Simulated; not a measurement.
**Te2Mo: tests of the settings**

Aim, for Te2Mo: sweep the plane-wave cutoff.

Method: DFT r2SCAN, scalar-relativistic, plane waves, PAW.

9 further runs of the same task are left out: 2 for a known fault of the program, 6 that didn't finish, 1 set aside as unsound or not needed. Runs told in other sessions of the task aren't counted.

### 1 Starting point

It takes space group P2_1/m (No. 11, monoclinic). Conventional cell: a = 6.362 Å, b = 3.480 Å, c = 36.176 Å, α = 90.00°, β = 90.14°, γ = 90.00°. Te (site symmetry m) is surrounded by 3 Mo at 2.69 to 2.71 Å. Te (site symmetry m) has 3 Mo at 2.82 to 2.84 Å in its first shell of neighbours. Mo (site symmetry m) has 6 Te at 2.69 to 2.84 Å and 2 Mo at 2.90 Å in its first shell of neighbours.

As a file:

```
CELL_PARAMETERS angstrom
6.36161 0.00000 0.00000
0.00000 3.48040 0.00000
-0.08574 0.00000 36.17589
ATOMIC_POSITIONS crystal
Te 0.07915 0.75000 0.44347
Te 0.92085 0.25000 0.55653
Te 0.57075 0.25000 0.45930
Te 0.42925 0.75000 0.54070
Mo 0.81865 0.75000 0.50253
Mo 0.18135 0.25000 0.49747
```

The structure comes from the Materials Project (structure only); it is used as listed.

### 2 The base run, which the others are set against

Contents of input.yaml:

```yaml
crystal:
  lattice:
    - [6.3616090156, 0.0, 0.0]
    - [0.0, 3.48040306, 0.0]
    - [-0.0857412231, 0.0, 36.1758904685]
  atoms:
    - { symbol: Te, position: [0.07915213, 0.75, 0.44347268] }
    - { symbol: Te, position: [0.92084787, 0.25, 0.55652732] }
    - { symbol: Te, position: [0.5707489, 0.25, 0.45929642] }
    - { symbol: Te, position: [0.4292511, 0.75, 0.54070358] }
    - { symbol: Mo, position: [0.81865244, 0.75, 0.50253463] }
    - { symbol: Mo, position: [0.18134756, 0.25, 0.49746537] }
basis:
  ecutwfc: 500
kpoints:
  mp_grid: { grid: [6, 10, 1] }
hamiltonian:
  xc: r2scan
scf:
  occupations: { method: gaussian, width: 0.1 }
output:
  forces: true
  stress: true
  eigenvalues: true
  populations: true
  write_density: true
  write_potential: true
  elf: true
  volumetric_format: npy
```

Its results, from an earlier run: -6319.3537 eV/atom at zero smearing, pressure -0.01 GPa, largest force 0.084 eV/Å, no gap on the mesh, in 8 SCF cycles and 1.7 min.

### 3 Plane-wave cutoff: 150 eV

input.yaml, as its differences from that of step 2:

```diff
@@ -13,3 +13,3 @@
 basis:
-  ecutwfc: 500
+  ecutwfc: 150
 kpoints:
@@ -24,6 +24 @@
   eigenvalues: true
-  populations: true
-  write_density: true
-  write_potential: true
-  elf: true
-  volumetric_format: npy
```

Run with:

```sh
dft run input.yaml --threads 1 --pin off --max-ram 2560MiB --backend cpu --events-out ev --progress --plain --runs-dir out
```

The program printed, cut to the lines that bear on the results:

```text
Warning: basis.ecutwfc = 150 eV is below the records' recommended 500 eV, and the density's cutoff is lower with it unless basis.ecutrho_ratio is high enough to keep the records' density cutoff: compare with a run at a higher cutoff
Warning: RAYON_NUM_THREADS=1 ignored (pool sized by the plan → 1); use --threads N
[...]
Pseudopotentials: kind: paw
Pseudopotential: Te, paw, valence charge 16, recommended cutoff 500 eV (meta_gga), Te.paw
Pseudopotential: Mo, paw, valence charge 14, recommended cutoff 500 eV (meta_gga), Mo.paw
Functional definition: r2SCAN
[...]
Crystal: 6 atoms, lattice volume = 800.969 Å³
Basis set: ecut = 150 eV, 3419 PW (Γ), exchange–correlation on 108×60×600 points (64 copies of the dense FFT grid, shifted against one another)
Bands: 56, of which v1, the nominal top of the filled ones, is band 46 counted from 1 (45 counted from 0)
Symmetry: 4 space group operations
Space group: P21/m (ITA 11), of the structure as read, at distance tolerance 9.3e-5 Å
k-points: 24 of 60
[...]
SCF iter   1: F=—  HF=-37701.069459 eV  |F-HF|=—  |Δ(HF+E_count)|=         —  Δρ=9.79e-2  dr2=5.43e1  dr2_τ=7.00e0  ethr=1.77e-3  ⟨swp⟩=9.3  Hψ=6345  notcnv=0
[...]
SCF iter  11: F=-37664.047834 eV  HF=-37664.047834 eV  |F-HF|=1.18e-8  |Δ(HF+E_count)|=   1.92e-7  Δρ=7.27e-7  dr2=6.28e-9  dr2_τ=1.59e-10  ethr=1.09e-10  ⟨swp⟩=17.0  Hψ=5788  notcnv=0
[...]
SCF converged after 11 iterations
Free energy (F): -37664.047834 eV
[...]
E sigma→0 (E₀):  -37664.045084 eV
Entropy (-TS):   -0.005499 eV (-0.917 meV/atom)
Fermi energy:    -3.061560 eV
[...]
--- Forces (eV/Å), atoms counted from 1 ---
  atom   1  Te    -0.75390946     0.00000000    -0.89882034
  atom   2  Te     0.75390946     0.00000000     0.89882034
  atom   3  Te     0.89667815     0.00000000     0.30592071
  atom   4  Te    -0.89667815     0.00000000    -0.30592071
  atom   5  Mo     1.16972372     0.00000000    -0.67169587
  atom   6  Mo    -1.16972372     0.00000000     0.67169587
[...]
--- Stress (GPa, compression-positive) ---
       -2.123771       0.000000       0.121324
        0.000000      -0.798882       0.000000
        0.121324       0.000000       0.554833
  P = ⅓ Tr σ = -0.7893 GPa (-7.893 kbar)
--- Band table (eV; the first three rows and the last of 24) ---
[...]
```

It took 17 s on 1 thread of Intel Xeon 6975P-C (Granite Rapids), shared host; peak memory 0.78 GiB.

This run gives -6277.3408 eV/atom at zero smearing, pressure -0.79 GPa, largest force 1.349 eV/Å and no gap on the mesh. The log warns that the cutoff lies under the recommended one.

### 4 Plane-wave cutoff set to 200 eV

input.yaml, as its differences from that of step 3:

```diff
@@ -13,3 +13,3 @@
 basis:
-  ecutwfc: 150
+  ecutwfc: 200
 kpoints:
```

Run with:

```sh
dft run input.yaml --threads 1 --pin off --max-ram 2560MiB --backend cpu --events-out ev --progress --plain --runs-dir out
```

The program printed, cut to the lines that bear on the results:

```text
Warning: basis.ecutwfc = 200 eV is below the records' recommended 500 eV, and the density's cutoff is lower with it unless basis.ecutrho_ratio is high enough to keep the records' density cutoff: compare with a run at a higher cutoff
Warning: RAYON_NUM_THREADS=1 ignored (pool sized by the plan → 1); use --threads N
[...]
[... 4 set-up lines as earlier in the session ...]
[...]
Crystal: 6 atoms, lattice volume = 800.969 Å³
Basis set: ecut = 200 eV, 5081 PW (Γ), exchange–correlation on 120×72×720 points (64 copies of the dense FFT grid, shifted against one another)
Bands: 56, of which v1, the nominal top of the filled ones, is band 46 counted from 1 (45 counted from 0)
[... 2 set-up lines as earlier in the session ...]
k-points: 24 of 60
[...]
SCF iter   1: F=—  HF=-37879.463733 eV  |F-HF|=—  |Δ(HF+E_count)|=         —  Δρ=2.85e-2  dr2=5.24e0  dr2_τ=1.17e0  ethr=1.77e-3  ⟨swp⟩=10.0  Hψ=5762  notcnv=0
[...]
SCF iter  10: F=-37876.870535 eV  HF=-37876.870535 eV  |F-HF|=3.44e-7  |Δ(HF+E_count)|=   1.56e-7  Δρ=8.33e-7  dr2=4.63e-9  dr2_τ=2.02e-10  ethr=1.09e-10  ⟨swp⟩=17.5  Hψ=5813  notcnv=0
[...]
SCF converged after 10 iterations
Free energy (F): -37876.870535 eV
[...]
E sigma→0 (E₀):  -37876.867507 eV
Entropy (-TS):   -0.006055 eV (-1.009 meV/atom)
Fermi energy:    -1.649089 eV
[...]
--- Forces (eV/Å), atoms counted from 1 ---
  atom   1  Te    -0.16920775     0.00000000     0.72522844
  atom   2  Te     0.16920775     0.00000000    -0.72522844
  atom   3  Te     0.30279229     0.00000000     0.12996521
  atom   4  Te    -0.30279229     0.00000000    -0.12996521
  atom   5  Mo    -0.62789470     0.00000000     0.21097311
  atom   6  Mo     0.62789470     0.00000000    -0.21097311
[...]
--- Stress (GPa, compression-positive) ---
       -0.338724       0.000000      -0.063607
        0.000000      -0.165705       0.000000
       -0.063607       0.000000      -0.682950
  P = ⅓ Tr σ = -0.3958 GPa (-3.958 kbar)
--- Band table (eV; the first three rows and the last of 24) ---
[...]
```

Run time: 21 s. Hardware: 1 thread of Intel Xeon 6975P-C (Granite Rapids), shared host; peak memory 1 GiB.

Read-out: -6312.8113 eV/atom at zero smearing, pressure -0.40 GPa, largest force 0.745 eV/Å and no gap on the mesh. The log warns that the cutoff lies under the recommended one.

### 5 Plane-wave cutoff set to 250 eV

input.yaml, as its differences from that of step 4:

```diff
@@ -13,3 +13,3 @@
 basis:
-  ecutwfc: 200
+  ecutwfc: 250
 kpoints:
```

Run with:

```sh
dft run input.yaml --threads 1 --pin off --max-ram 2560MiB --backend cpu --events-out ev --progress --plain --runs-dir out
```

The program printed, cut to the lines that bear on the results:

```text
Warning: basis.ecutwfc = 250 eV is below the records' recommended 500 eV, and the density's cutoff is lower with it unless basis.ecutrho_ratio is high enough to keep the records' density cutoff: compare with a run at a higher cutoff
Warning: RAYON_NUM_THREADS=1 ignored (pool sized by the plan → 1); use --threads N
[...]
[... 4 set-up lines as earlier in the session ...]
[...]
Crystal: 6 atoms, lattice volume = 800.969 Å³
Basis set: ecut = 250 eV, 7239 PW (Γ), exchange–correlation on 144×72×768 points (64 copies of the dense FFT grid, shifted against one another)
Bands: 56, of which v1, the nominal top of the filled ones, is band 46 counted from 1 (45 counted from 0)
[... 2 set-up lines as earlier in the session ...]
k-points: 24 of 60
[...]
SCF iter   1: F=—  HF=-37911.374364 eV  |F-HF|=—  |Δ(HF+E_count)|=         —  Δρ=9.22e-3  dr2=1.07e0  dr2_τ=1.77e-1  ethr=1.77e-3  ⟨swp⟩=9.9  Hψ=5760  notcnv=0
[...]
SCF iter   9: F=-37911.240096 eV  HF=-37911.240096 eV  |F-HF|=2.23e-7  |Δ(HF+E_count)|=   6.59e-7  Δρ=1.26e-6  dr2=1.81e-8  dr2_τ=1.00e-9  ethr=1.09e-10  ⟨swp⟩=18.5  Hψ=6577  notcnv=0
[...]
SCF converged after 9 iterations
Free energy (F): -37911.240096 eV
[...]
E sigma→0 (E₀):  -37911.236918 eV
Entropy (-TS):   -0.006356 eV (-1.059 meV/atom)
Fermi energy:    -1.498234 eV
[...]
--- Forces (eV/Å), atoms counted from 1 ---
  atom   1  Te     0.01002147     0.00000000    -0.06379785
  atom   2  Te    -0.01002147     0.00000000     0.06379785
  atom   3  Te    -0.01594558     0.00000000    -0.09479371
  atom   4  Te     0.01594558     0.00000000     0.09479371
  atom   5  Mo     0.23973397     0.00000000     0.07620180
  atom   6  Mo    -0.23973397     0.00000000    -0.07620180
[...]
--- Stress (GPa, compression-positive) ---
       -0.003160       0.000000       0.010098
        0.000000       0.039846       0.000000
        0.010098       0.000000       0.106894
  P = ⅓ Tr σ = 0.0479 GPa (0.479 kbar)
--- Band table (eV; the first three rows and the last of 24) ---
[...]
```

Run time: 29 s. Hardware: 1 thread of Intel Xeon 6975P-C (Granite Rapids), shared host; peak memory 1.2 GiB.

Result: -6318.5395 eV/atom at zero smearing, pressure 0.05 GPa, largest force 0.252 eV/Å and no gap on the mesh. The log warns that the cutoff lies under the recommended one.

### 6 Plane-wave cutoff: 300 eV

input.yaml, as its differences from that of step 5:

```diff
@@ -13,3 +13,3 @@
 basis:
-  ecutwfc: 250
+  ecutwfc: 300
 kpoints:
```

Run with:

```sh
dft run input.yaml --threads 1 --pin off --max-ram 2560MiB --backend cpu --events-out ev --progress --plain --runs-dir out
```

The program printed, cut to the lines that bear on the results:

```text
Warning: basis.ecutwfc = 300 eV is below the records' recommended 500 eV, and the density's cutoff is lower with it unless basis.ecutrho_ratio is high enough to keep the records' density cutoff: compare with a run at a higher cutoff
Warning: RAYON_NUM_THREADS=1 ignored (pool sized by the plan → 1); use --threads N
[...]
[... 4 set-up lines as earlier in the session ...]
[...]
Crystal: 6 atoms, lattice volume = 800.969 Å³
Basis set: ecut = 300 eV, 9403 PW (Γ), exchange–correlation on 144×80×864 points (64 copies of the dense FFT grid, shifted against one another)
Bands: 56, of which v1, the nominal top of the filled ones, is band 46 counted from 1 (45 counted from 0)
[... 2 set-up lines as earlier in the session ...]
k-points: 24 of 60
[...]
SCF iter   9: F=-37915.701949 eV  HF=-37915.701949 eV  |F-HF|=1.41e-7  |Δ(HF+E_count)|=   7.80e-7  Δρ=7.53e-7  dr2=3.13e-9  dr2_τ=1.96e-10  ethr=4.17e-11  ⟨swp⟩=7.4  Hψ=5695  notcnv=0
[...]
SCF converged after 9 iterations
an eigenvalue changed by more than its tolerance at an iteration that met the thresholds in force, so the SCF went on 1 time: the last check found none over its tolerance
Free energy (F): -37915.701949 eV
[...]
E sigma→0 (E₀):  -37915.698808 eV
Entropy (-TS):   -0.006282 eV (-1.047 meV/atom)
Fermi energy:    -1.472657 eV
[...]
--- Forces (eV/Å), atoms counted from 1 ---
  atom   1  Te     0.00319851     0.00000000    -0.02253256
  atom   2  Te    -0.00319851     0.00000000     0.02253256
  atom   3  Te    -0.01606582     0.00000000    -0.00813815
  atom   4  Te     0.01606582     0.00000000     0.00813815
  atom   5  Mo     0.06256165     0.00000000     0.04900419
  atom   6  Mo    -0.06256165     0.00000000    -0.04900419
[...]
--- Stress (GPa, compression-positive) ---
       -0.061005       0.000000       0.008963
        0.000000      -0.004535       0.000000
        0.008963       0.000000       0.023780
  P = ⅓ Tr σ = -0.0139 GPa (-0.139 kbar)
--- Band table (eV; the first three rows and the last of 24) ---
[...]
```

Wall time 40 s (1 thread of Intel Xeon 6975P-C (Granite Rapids), shared host); peak memory 1.4 GiB.

This run gives -6319.2831 eV/atom at zero smearing, pressure -0.01 GPa, largest force 0.079 eV/Å and no gap on the mesh. The log warns that the cutoff lies under the recommended one.

### 7 Plane-wave cutoff set to 350 eV

input.yaml, as its differences from that of step 6:

```diff
@@ -13,3 +13,3 @@
 basis:
-  ecutwfc: 300
+  ecutwfc: 350
 kpoints:
```

Run with:

```sh
dft run input.yaml --threads 1 --pin off --max-ram 2560MiB --backend cpu --events-out ev --progress --plain --runs-dir out
```

The program printed, cut to the lines that bear on the results:

```text
Warning: basis.ecutwfc = 350 eV is below the records' recommended 500 eV, and the density's cutoff is lower with it unless basis.ecutrho_ratio is high enough to keep the records' density cutoff: compare with a run at a higher cutoff
Warning: RAYON_NUM_THREADS=1 ignored (pool sized by the plan → 1); use --threads N
[...]
[... 4 set-up lines as earlier in the session ...]
[...]
Crystal: 6 atoms, lattice volume = 800.969 Å³
Basis set: ecut = 350 eV, 11925 PW (Γ), exchange–correlation on 160×96×900 points (64 copies of the dense FFT grid, shifted against one another)
Bands: 56, of which v1, the nominal top of the filled ones, is band 46 counted from 1 (45 counted from 0)
[... 2 set-up lines as earlier in the session ...]
k-points: 24 of 60
[...]
SCF iter   1: F=—  HF=-37916.078102 eV  |F-HF|=—  |Δ(HF+E_count)|=         —  Δρ=5.23e-3  dr2=6.31e-1  dr2_τ=6.86e-2  ethr=1.77e-3  ⟨swp⟩=10.8  Hψ=6002  notcnv=0
[...]
SCF iter   8: F=-37916.088230 eV  HF=-37916.088229 eV  |F-HF|=1.63e-7  |Δ(HF+E_count)|=   5.68e-7  Δρ=2.72e-6  dr2=3.70e-8  dr2_τ=2.63e-9  ethr=1.09e-10  ⟨swp⟩=19.6  Hψ=6591  notcnv=0
[...]
SCF converged after 8 iterations
Free energy (F): -37916.088230 eV
[...]
E sigma→0 (E₀):  -37916.085093 eV
Entropy (-TS):   -0.006274 eV (-1.046 meV/atom)
Fermi energy:    -1.471175 eV
[...]
--- Forces (eV/Å), atoms counted from 1 ---
  atom   1  Te     0.00434891     0.00000000    -0.00540770
  atom   2  Te    -0.00434891     0.00000000     0.00540770
  atom   3  Te    -0.01628750     0.00000000    -0.00914587
  atom   4  Te     0.01628750     0.00000000     0.00914587
  atom   5  Mo     0.05909904     0.00000000     0.05737721
  atom   6  Mo    -0.05909904     0.00000000    -0.05737721
[...]
--- Stress (GPa, compression-positive) ---
       -0.049926       0.000000       0.008255
        0.000000       0.003598       0.000000
        0.008255       0.000000       0.011786
  P = ⅓ Tr σ = -0.0115 GPa (-0.115 kbar)
--- Band table (eV; the first three rows and the last of 24) ---
[...]
```

Run time: 42 s. Hardware: 1 thread of Intel Xeon 6975P-C (Granite Rapids), shared host; peak memory 1.8 GiB.

Result: -6319.3475 eV/atom at zero smearing, pressure -0.01 GPa, largest force 0.082 eV/Å and no gap on the mesh. The log warns that the cutoff lies under the recommended one.

### 8 Plane-wave cutoff set to 380 eV

input.yaml, as its differences from that of step 7:

```diff
@@ -13,3 +13,3 @@
 basis:
-  ecutwfc: 350
+  ecutwfc: 380
 kpoints:
```

Run with:

```sh
dft run input.yaml --threads 1 --pin off --max-ram 2560MiB --backend cpu --events-out ev --progress --plain --runs-dir out
```

The program printed, cut to the lines that bear on the results:

```text
Warning: basis.ecutwfc = 380 eV is below the records' recommended 500 eV, and the density's cutoff is lower with it unless basis.ecutrho_ratio is high enough to keep the records' density cutoff: compare with a run at a higher cutoff
Warning: RAYON_NUM_THREADS=1 ignored (pool sized by the plan → 1); use --threads N
[...]
[... 4 set-up lines as earlier in the session ...]
[...]
Crystal: 6 atoms, lattice volume = 800.969 Å³
Basis set: ecut = 380 eV, 13499 PW (Γ), exchange–correlation on 180×96×960 points (64 copies of the dense FFT grid, shifted against one another)
Bands: 56, of which v1, the nominal top of the filled ones, is band 46 counted from 1 (45 counted from 0)
[... 2 set-up lines as earlier in the session ...]
k-points: 24 of 60
[...]
SCF iter   1: F=—  HF=-37916.095384 eV  |F-HF|=—  |Δ(HF+E_count)|=         —  Δρ=5.21e-3  dr2=6.28e-1  dr2_τ=6.84e-2  ethr=1.77e-3  ⟨swp⟩=11.0  Hψ=6063  notcnv=0
[...]
SCF iter   8: F=-37916.105922 eV  HF=-37916.105922 eV  |F-HF|=1.26e-7  |Δ(HF+E_count)|=   6.21e-7  Δρ=2.80e-6  dr2=3.79e-8  dr2_τ=2.89e-9  ethr=1.09e-10  ⟨swp⟩=20.0  Hψ=6580  notcnv=0
[...]
SCF converged after 8 iterations
Free energy (F): -37916.105922 eV
[...]
E sigma→0 (E₀):  -37916.102785 eV
Entropy (-TS):   -0.006273 eV (-1.045 meV/atom)
Fermi energy:    -1.471085 eV
[...]
--- Forces (eV/Å), atoms counted from 1 ---
  atom   1  Te     0.00438037     0.00000000    -0.00654573
  atom   2  Te    -0.00438037     0.00000000     0.00654573
  atom   3  Te    -0.01627151     0.00000000    -0.01014673
  atom   4  Te     0.01627151     0.00000000     0.01014673
  atom   5  Mo     0.06125839     0.00000000     0.05755490
  atom   6  Mo    -0.06125839     0.00000000    -0.05755490
[...]
--- Stress (GPa, compression-positive) ---
       -0.048466       0.000000       0.008277
        0.000000       0.005803       0.000000
        0.008277       0.000000       0.013637
  P = ⅓ Tr σ = -0.0097 GPa (-0.097 kbar)
--- Band table (eV; the first three rows and the last of 24) ---
[...]
```

Run time: 50 s. Hardware: 1 thread of Intel Xeon 6975P-C (Granite Rapids), shared host; peak memory 2.1 GiB.

This run gives -6319.3505 eV/atom at zero smearing, pressure -0.01 GPa, largest force 0.084 eV/Å and no gap on the mesh. The log warns that the cutoff lies under the recommended one.

### 9 Plane-wave cutoff: 460 eV

input.yaml, as its differences from that of step 8:

```diff
@@ -13,3 +13,3 @@
 basis:
-  ecutwfc: 380
+  ecutwfc: 460
 kpoints:
```

Run with:

```sh
dft run input.yaml --threads 1 --pin off --max-ram 2560MiB --backend cpu --events-out ev --progress --plain --runs-dir out
```

The program printed, cut to the lines that bear on the results:

```text
Warning: basis.ecutwfc = 460 eV is below the records' recommended 500 eV, and the density's cutoff is lower with it unless basis.ecutrho_ratio is high enough to keep the records' density cutoff: compare with a run at a higher cutoff
Warning: RAYON_NUM_THREADS=1 ignored (pool sized by the plan → 1); use --threads N
[...]
[... 4 set-up lines as earlier in the session ...]
[...]
Crystal: 6 atoms, lattice volume = 800.969 Å³
Basis set: ecut = 460 eV, 17891 PW (Γ), exchange–correlation on 180×100×1024 points (64 copies of the dense FFT grid, shifted against one another)
Bands: 56, of which v1, the nominal top of the filled ones, is band 46 counted from 1 (45 counted from 0)
[... 2 set-up lines as earlier in the session ...]
k-points: 24 of 60
[...]
SCF iter   1: F=—  HF=-37916.110048 eV  |F-HF|=—  |Δ(HF+E_count)|=         —  Δρ=5.22e-3  dr2=6.30e-1  dr2_τ=6.55e-2  ethr=1.77e-3  ⟨swp⟩=11.1  Hψ=6220  notcnv=0
[...]
SCF iter   8: F=-37916.120568 eV  HF=-37916.120568 eV  |F-HF|=1.18e-7  |Δ(HF+E_count)|=   6.13e-7  Δρ=2.81e-6  dr2=3.80e-8  dr2_τ=3.41e-9  ethr=1.09e-10  ⟨swp⟩=19.6  Hψ=6690  notcnv=0
[...]
SCF converged after 8 iterations
Free energy (F): -37916.120568 eV
[...]
E sigma→0 (E₀):  -37916.117432 eV
Entropy (-TS):   -0.006272 eV (-1.045 meV/atom)
Fermi energy:    -1.470973 eV
[...]
--- Forces (eV/Å), atoms counted from 1 ---
  atom   1  Te     0.00441926     0.00000000    -0.00632534
  atom   2  Te    -0.00441926     0.00000000     0.00632534
  atom   3  Te    -0.01625646     0.00000000    -0.00990359
  atom   4  Te     0.01625646     0.00000000     0.00990359
  atom   5  Mo     0.06122603     0.00000000     0.05753222
  atom   6  Mo    -0.06122603     0.00000000    -0.05753222
[...]
--- Stress (GPa, compression-positive) ---
       -0.048908       0.000000       0.008237
        0.000000       0.005426       0.000000
        0.008237       0.000000       0.013032
  P = ⅓ Tr σ = -0.0102 GPa (-0.102 kbar)
--- Band table (eV; the first three rows and the last of 24) ---
[...]
```

It took 67 s on 1 thread of Intel Xeon 6975P-C (Granite Rapids), shared host; peak memory 2.2 GiB.

This run gives -6319.3529 eV/atom at zero smearing, pressure -0.01 GPa, largest force 0.084 eV/Å and no gap on the mesh. The log warns that the cutoff lies under the recommended one.

[end of part 1 of 2]
